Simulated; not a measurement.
# CH₅BN₂O: single points with varied inputs, part 2 of 2

Gaussian basis; the settings change from run to run.

## 7. BHLYP/cc-pVDZ

This run has atoms shaken by 0.08 Å, finite nuclei.

The input, in.yaml:

```yaml
crystal:
  periodic: [false, false, false]
  atoms:
    - {symbol: N, position_ang: [-0.190051, 1.622517, 0.627940]}
    - {symbol: C, position_ang: [0.186556, 0.510357, 1.295518]}
    - {symbol: O, position_ang: [0.412710, -0.690263, 0.903079]}
    - {symbol: B, position_ang: [0.371025, -1.233901, -0.317637]}
    - {symbol: N, position_ang: [-0.214896, -0.652334, -1.306607]}
    - {symbol: H, position_ang: [-0.398161, 2.303362, 0.957944]}
    - {symbol: H, position_ang: [0.538636, 0.886243, 2.254798]}
    - {symbol: H, position_ang: [0.426682, -2.428989, -0.509438]}
    - {symbol: H, position_ang: [-0.577420, 0.503312, -1.384429]}
    - {symbol: H, position_ang: [-0.478817, -0.917510, -2.356981]}
basis:
  gaussian: {orbitals: cc-pVDZ, nuclear_model: gaussian}
hamiltonian: {xc: {name: BHLYP}}
output: {forces: true}
```

The run is started by

```bash
> dft run in.yaml --threads 2 --pin off --events-out ev --progress --plain --max-ram 4352MiB
```

What it wrote:

```text
Functional definition: BHLYP
  name "BHLYP"
  cite "Becke, J. Chem. Phys. 98, 1372 (1993) doi:10.1063/1.464304"
  cite "Becke, Phys. Rev. A 38, 3098 (1988) doi:10.1103/PhysRevA.38.3098"
  cite "Lee, Yang & Parr, Phys. Rev. B 37, 785 (1988) doi:10.1103/PhysRevB.37.785"
  parameter a = 0.5
  exchange = (1 - a)*b88_x + a*exact_x
  correlation = lyp_c
879 factors; integrals over basis functions are off by at most 1.1e-3 eV
mean field evaluation 1: about -6806.8677 eV, gradient 6.4e1 eV
mean field evaluation 2: about -6804.0508 eV, gradient 7.3e1 eV
mean field evaluation 4: about -6814.9024 eV, gradient 4.2e0 eV
mean field evaluation 8: about -6815.5064 eV, gradient 5.2e-1 eV
mean field evaluation 16: about -6815.5071 eV, gradient 3.4e-4 eV
mean field -6815.50707943 eV, -250.4652654525 hartree, gradient 6.5e-6 eV, S^2 0.000000; 0 other end points of the search recorded, 0 dependent functions left out
the calculation of the forces begins
reference -6815.50723730 eV, -250.4652712541 hartree; 19, 19 occupied and 76, 76 virtual orbitals, 879 factors
Total energy: -6815.50723730 eV, -250.4652712541 hartree
Atom 0 at    -0.190051     1.622517     0.627940 Å, force     5.964643   -25.669519   -10.678488 eV/Å
Atom 1 at     0.186556     0.510357     1.295518 Å, force    -0.899287     8.866486    -0.991083 eV/Å
Atom 2 at     0.412710    -0.690263     0.903079 Å, force     1.123647     0.120235     2.348597 eV/Å
Atom 3 at     0.371025    -1.233901    -0.317637 Å, force    -0.220896    -4.158667     0.715074 eV/Å
Atom 4 at    -0.214896    -0.652334    -1.306607 Å, force    -5.210707     8.158301    -9.576023 eV/Å
Atom 5 at    -0.398161     2.303362     0.957944 Å, force    -5.140977    19.402394    10.962622 eV/Å
Atom 6 at     0.538636     0.886243     2.254798 Å, force    -0.009779    -1.891382     1.075003 eV/Å
Atom 7 at     0.426682    -2.428989    -0.509438 Å, force     1.024917     0.108289     0.741932 eV/Å
Atom 8 at    -0.577420     0.503312    -1.384429 Å, force     1.915770    -4.612313     1.546039 eV/Å
Atom 9 at    -0.478817    -0.917510    -2.356981 Å, force     1.452668    -0.323823     3.856327 eV/Å
Dipole moment:    -0.074199     0.202870    -0.107174 e Å
```

Wall time 2.3 s (2 threads of Arm Neoverse V1, shared host); peak memory 0.44 GiB.

Largest force 28.435 eV/Å, dipole 1.16 D.

## 8. PBE-QIDH/x2c-TZVPPall

Options: unrestricted orbitals, high accuracy.

The input, in.yaml:

```yaml
crystal:
  periodic: [false, false, false]
  atoms:
    - {symbol: N, position_ang: [-0.240833, 1.480841, 0.528158]}
    - {symbol: C, position_ang: [0.223287, 0.570470, 1.269812]}
    - {symbol: O, position_ang: [0.450408, -0.683615, 0.881264]}
    - {symbol: B, position_ang: [0.221888, -1.217222, -0.395343]}
    - {symbol: N, position_ang: [-0.286814, -0.481100, -1.450536]}
    - {symbol: H, position_ang: [-0.323724, 2.347323, 1.049769]}
    - {symbol: H, position_ang: [0.496352, 0.696616, 2.321199]}
    - {symbol: H, position_ang: [0.502922, -2.372664, -0.507525]}
    - {symbol: H, position_ang: [-0.518911, 0.494716, -1.338095]}
    - {symbol: H, position_ang: [-0.441575, -0.886564, -2.355602]}
basis:
  gaussian: {orbitals: x2c-TZVPPall}
magnetization: {spin_polarized: true, initial_magnetization: 0}
hamiltonian: {xc: {name: PBE-QIDH}}
accuracy: high
```

The command is unchanged.

What it wrote:

```text
Functional definition: PBE-QIDH
  name "PBE-QIDH"
  cite "Brémond, Sancho-García, Pérez-Jiménez & Adamo, J. Chem. Phys. 141, 031101 (2014) doi:10.1063/1.4890314"
  cite "Perdew, Burke & Ernzerhof, Phys. Rev. Lett. 77, 3865 (1996) doi:10.1103/PhysRevLett.77.3865"
  parameter a = 3^(-1/3)
  parameter c = 1/3
  exchange = (1 - a)*pbe_x + a*exact_x
  correlation = (1 - c)*pbe_c + c*(mp2_os + mp2_ss)
4025 factors; integrals over basis functions are off by at most 4.2e-8 eV
mean field evaluation 1: about -6806.2801 eV, gradient 3.9e1 eV
mean field evaluation 2: about -6806.4142 eV, gradient 3.9e1 eV
mean field evaluation 4: about -6812.0061 eV, gradient 3.1e0 eV
mean field evaluation 8: about -6812.0609 eV, gradient 2.9e-1 eV
mean field evaluation 16: about -6812.0615 eV, gradient 3.6e-4 eV
mean field -6812.06147652 eV, -250.3386418811 hartree, gradient 1.3e-8 eV, S^2 0.000000; 0 other end points of the search recorded, 0 dependent functions left out
5 core orbitals not correlated: weight in the atoms' cores, before any rotation towards them, 1.000 or more for the frozen orbitals, at most 0.000 for the correlated occupied ones
reference -6812.06147775 eV, -250.3386419262 hartree; 14, 14 occupied and 206, 206 virtual orbitals, 4025 factors
second order -27.70883249 eV of doubles, -0.00000000 eV of singles
Total energy: -6821.29775525 eV, -250.6780688637 hartree
Relativity: scalar
```

Run time: 40 s. Hardware: 2 threads of Arm Neoverse V1, shared host; peak memory 1.6 GiB.

⟨S²⟩ 0.000.

## 9. PBE0/def2-TZVPD

This run has D4 dispersion.

Changes to in.yaml since step 8:

```diff
@@ -14,5 +14,4 @@
 basis:
-  gaussian: {orbitals: x2c-TZVPPall}
-magnetization: {spin_polarized: true, initial_magnetization: 0}
-hamiltonian: {xc: {name: PBE-QIDH}}
-accuracy: high
+  gaussian: {orbitals: def2-TZVPD}
+hamiltonian: {xc: {name: PBE0}, dispersion: d4}
+output: {forces: true}
```

Same command.

What it wrote:

```text
Functional definition: PBE0
  name "PBE0"
  cite "Adamo & Barone, J. Chem. Phys. 110, 6158 (1999) doi:10.1063/1.478522"
  cite "Perdew, Burke & Ernzerhof, Phys. Rev. Lett. 77, 3865 (1996) doi:10.1103/PhysRevLett.77.3865"
  parent pbe
  parameter a = 0.25
  parameter kappa = 0.804
  parameter beta = 0.06672455060314922
  exchange = (1 - a)*pbe_x(kappa = kappa, mu = beta*pi^2/3) + a*exact_x
  correlation = pbe_c(beta = beta)
1136 factors; their error is unknown
mean field evaluation 1: about -6808.6066 eV, gradient 7.5e1 eV
mean field evaluation 2: about -6798.4158 eV, gradient 9.9e1 eV
mean field evaluation 4: about -6818.5637 eV, gradient 8.2e0 eV
mean field evaluation 8: about -6818.6936 eV, gradient 4.2e-1 eV
mean field evaluation 16: about -6818.6939 eV, gradient 1.6e-5 eV
mean field -6818.69387358 eV, -250.5823779772 hartree, gradient 1.6e-5 eV, S^2 0.000000; 0 other end points of the search recorded, 0 dependent functions left out
the calculation of the forces begins
reference -6818.69391066 eV, -250.5823793400 hartree; 19, 19 occupied and 214, 214 virtual orbitals, 1136 factors
Total energy: -6818.83614030 eV, -250.5876061829 hartree
Atom 0 at    -0.240833     1.480841     0.528158 Å, force    -0.004323     0.012468    -0.003542 eV/Å
Atom 1 at     0.223287     0.570470     1.269812 Å, force     0.012740    -0.018491     0.026281 eV/Å
Atom 2 at     0.450408    -0.683615     0.881264 Å, force    -0.002478     0.002078    -0.006363 eV/Å
Atom 3 at     0.221888    -1.217222    -0.395343 Å, force     0.011312    -0.028437     0.012749 eV/Å
Atom 4 at    -0.286814    -0.481100    -1.450536 Å, force    -0.001867     0.009572     0.002346 eV/Å
Atom 5 at    -0.323724     2.347323     1.049769 Å, force    -0.001751     0.006994     0.000799 eV/Å
Atom 6 at     0.496352     0.696616     2.321199 Å, force    -0.004282     0.008244    -0.007268 eV/Å
Atom 7 at     0.502922    -2.372664    -0.507525 Å, force    -0.001315     0.003388    -0.001413 eV/Å
Atom 8 at    -0.518911     0.494716    -1.338095 Å, force    -0.004787     0.002654    -0.013490 eV/Å
Atom 9 at    -0.441575    -0.886564    -2.355602 Å, force    -0.003249     0.001530    -0.010100 eV/Å
Dipole moment:    -0.050917     0.230188     0.040061 e Å
```

Wall time 6.5 s (2 threads of Arm Neoverse V1, shared host); peak memory 0.56 GiB.

Largest force 0.035 eV/Å, dipole 1.15 D.

## 10. rPW86-PBE/def2-SVPD

Set apart from the defaults: charge -1, multiplicity 2, atoms shaken by 0.03 Å, rVV10 dispersion.

The input, in.yaml:

```yaml
crystal:
  periodic: [false, false, false]
  atoms:
    - {symbol: N, position_ang: [-0.284132, 1.477692, 0.498682]}
    - {symbol: C, position_ang: [0.252944, 0.605459, 1.280605]}
    - {symbol: O, position_ang: [0.412943, -0.745787, 0.874453]}
    - {symbol: B, position_ang: [0.214471, -1.254174, -0.398424]}
    - {symbol: N, position_ang: [-0.286483, -0.480108, -1.400555]}
    - {symbol: H, position_ang: [-0.330772, 2.366801, 1.018912]}
    - {symbol: H, position_ang: [0.470445, 0.704944, 2.321669]}
    - {symbol: H, position_ang: [0.504567, -2.366480, -0.490849]}
    - {symbol: H, position_ang: [-0.557206, 0.471316, -1.359529]}
    - {symbol: H, position_ang: [-0.493756, -0.923207, -2.413493]}
basis:
  gaussian: {orbitals: def2-SVPD}
total_charge: -1
magnetization: {spin_polarized: true, initial_magnetization: 1}
hamiltonian: {xc: {name: rPW86-PBE}, dispersion: rvv10}
output: {forces: true}
```

Same command.

What it wrote:

```text
Functional definition: rPW86-PBE+rVV10
  name "rPW86-PBE+rVV10"
  cite "Murray, Lee & Langreth, J. Chem. Theory Comput. 5, 2754 (2009) doi:10.1021/ct900365q"
  cite "Perdew, Burke & Ernzerhof, Phys. Rev. Lett. 77, 3865 (1996) doi:10.1103/PhysRevLett.77.3865"
  cite "Vydrov & Van Voorhis, J. Chem. Phys. 133, 244103 (2010) doi:10.1063/1.3521275"
  cite "Sabatini, Gorni & de Gironcoli, Phys. Rev. B 87, 041108(R) (2013) doi:10.1103/PhysRevB.87.041108"
  parent "pbe"
  exchange = rpw86_x
  correlation = pbe_c + rvv10(6.3, 0.0093)
1183 factors; their error is unknown
mean field evaluation 1: about -6820.5058 eV, gradient 4.1e1 eV
mean field evaluation 2: about -6778.6398 eV, gradient 9.5e1 eV
mean field evaluation 4: about -6825.5562 eV, gradient 2.0e1 eV
mean field evaluation 8: about -6827.6419 eV, gradient 6.4e0 eV
mean field evaluation 16: about -6828.0311 eV, gradient 2.6e-3 eV
mean field evaluation 32: about -6827.9095 eV, gradient 5.2e-1 eV
a density is far from that of the atoms, so the factors are made again for it
1450 factors; integrals over basis functions are off by at most 1.0e-3 eV
mean field -6828.03106269 eV, -250.9255133482 hartree, gradient 1.9e-5 eV, S^2 0.751163; 0 other end points of the search recorded, 0 dependent functions left out
the calculation of the forces begins
reference -6828.03118069 eV, -250.9255176845 hartree; 20, 19 occupied and 123, 124 virtual orbitals, 1450 factors
Total energy: -6828.03118069 eV, -250.9255176845 hartree
Atom 0 at    -0.284132     1.477692     0.498682 Å, force    -0.505614     1.587390    -0.453209 eV/Å
Atom 1 at     0.252944     0.605459     1.280605 Å, force     0.471382    -2.577389    -1.071837 eV/Å
Atom 2 at     0.412943    -0.745787     0.874453 Å, force     0.356172     1.242599     1.554535 eV/Å
Atom 3 at     0.214471    -1.254174    -0.398424 Å, force    -0.312676     0.532050     1.233135 eV/Å
Atom 4 at    -0.286483    -0.480108    -1.400555 Å, force    -1.010153    -1.788641    -4.940341 eV/Å
Atom 5 at    -0.330772     2.366801     1.018912 Å, force    -0.173894     0.010806    -0.122723 eV/Å
Atom 6 at     0.470445     0.704944     2.321669 Å, force     0.278994     0.065295     1.135511 eV/Å
Atom 7 at     0.504567    -2.366480    -0.490849 Å, force     0.396958    -1.304216    -0.368956 eV/Å
Atom 8 at    -0.557206     0.471316    -1.359529 Å, force    -0.223414     1.264840     0.494677 eV/Å
Atom 9 at    -0.493756    -0.923207    -2.413493 Å, force     0.722245     0.967265     2.539208 eV/Å
Dipole moment:    -0.090368     0.873907     0.537868 e Å
```

Wall time 53 s (2 threads of Arm Neoverse V1, shared host); peak memory 0.5 GiB.

Largest force 5.350 eV/Å, ⟨S²⟩ 0.751.

## 11. The runs in one table

```tsv
level	charge	multiplicity	geometry	functions	energy (eV)	time
wB97X-V/cc-pVDZ	0	1	relaxed	95	-6821.997	36 s
PBEsol/x2c-TZVPPall	0	1	relaxed	225	-6795.890	3 s
wB97/x2c-TZVPPall	0	1	relaxed	225	-6829.045	16 s
r2SCAN/def2-mTZVP	0	1	relaxed	115	-6820.594	4.6 s
r2SCANh/6-31G*	0	1	relaxed	85	-6819.300	2.7 s
BHLYP/cc-pVDZ	0	1	shaken	95	-6815.507	2.3 s
PBE-QIDH/x2c-TZVPPall	0	1	relaxed	225	-6821.298	40 s
PBE0/def2-TZVPD	0	1	relaxed	233	-6818.836	6.5 s
rPW86-PBE/def2-SVPD	-1	2	shaken	143	-6828.031	53 s
```

## 12. What came out

The summary covers parts 1 to 2.

| quantity | value |
| --- | --- |
| runs | 9 |
| quickest | BHLYP/cc-pVDZ, 2.3 s |
| slowest | rPW86-PBE/def2-SVPD, 53 s |
| spread of total energies, same state and geometry | 33.2 eV |
| dipole, same state and geometry | 1.15 to 1.25 D |

In words: Run time spans a factor of 23, from BHLYP/cc-pVDZ to rPW86-PBE/def2-SVPD. The jobs differ in tasks and options as well as level. Total energies at one charge and spin differ by 33 eV between levels, so only differences within one level mean anything. At the PBE0-D4/def2-TZVP geometry and in the same state, runs without warnings or point charges leave forces up to 0.55 eV/Å (r2SCAN/def2-mTZVP), against 28.4 eV/Å where the atoms were moved. At that geometry and state the dipole changes by 9 % between the lowest and highest value.
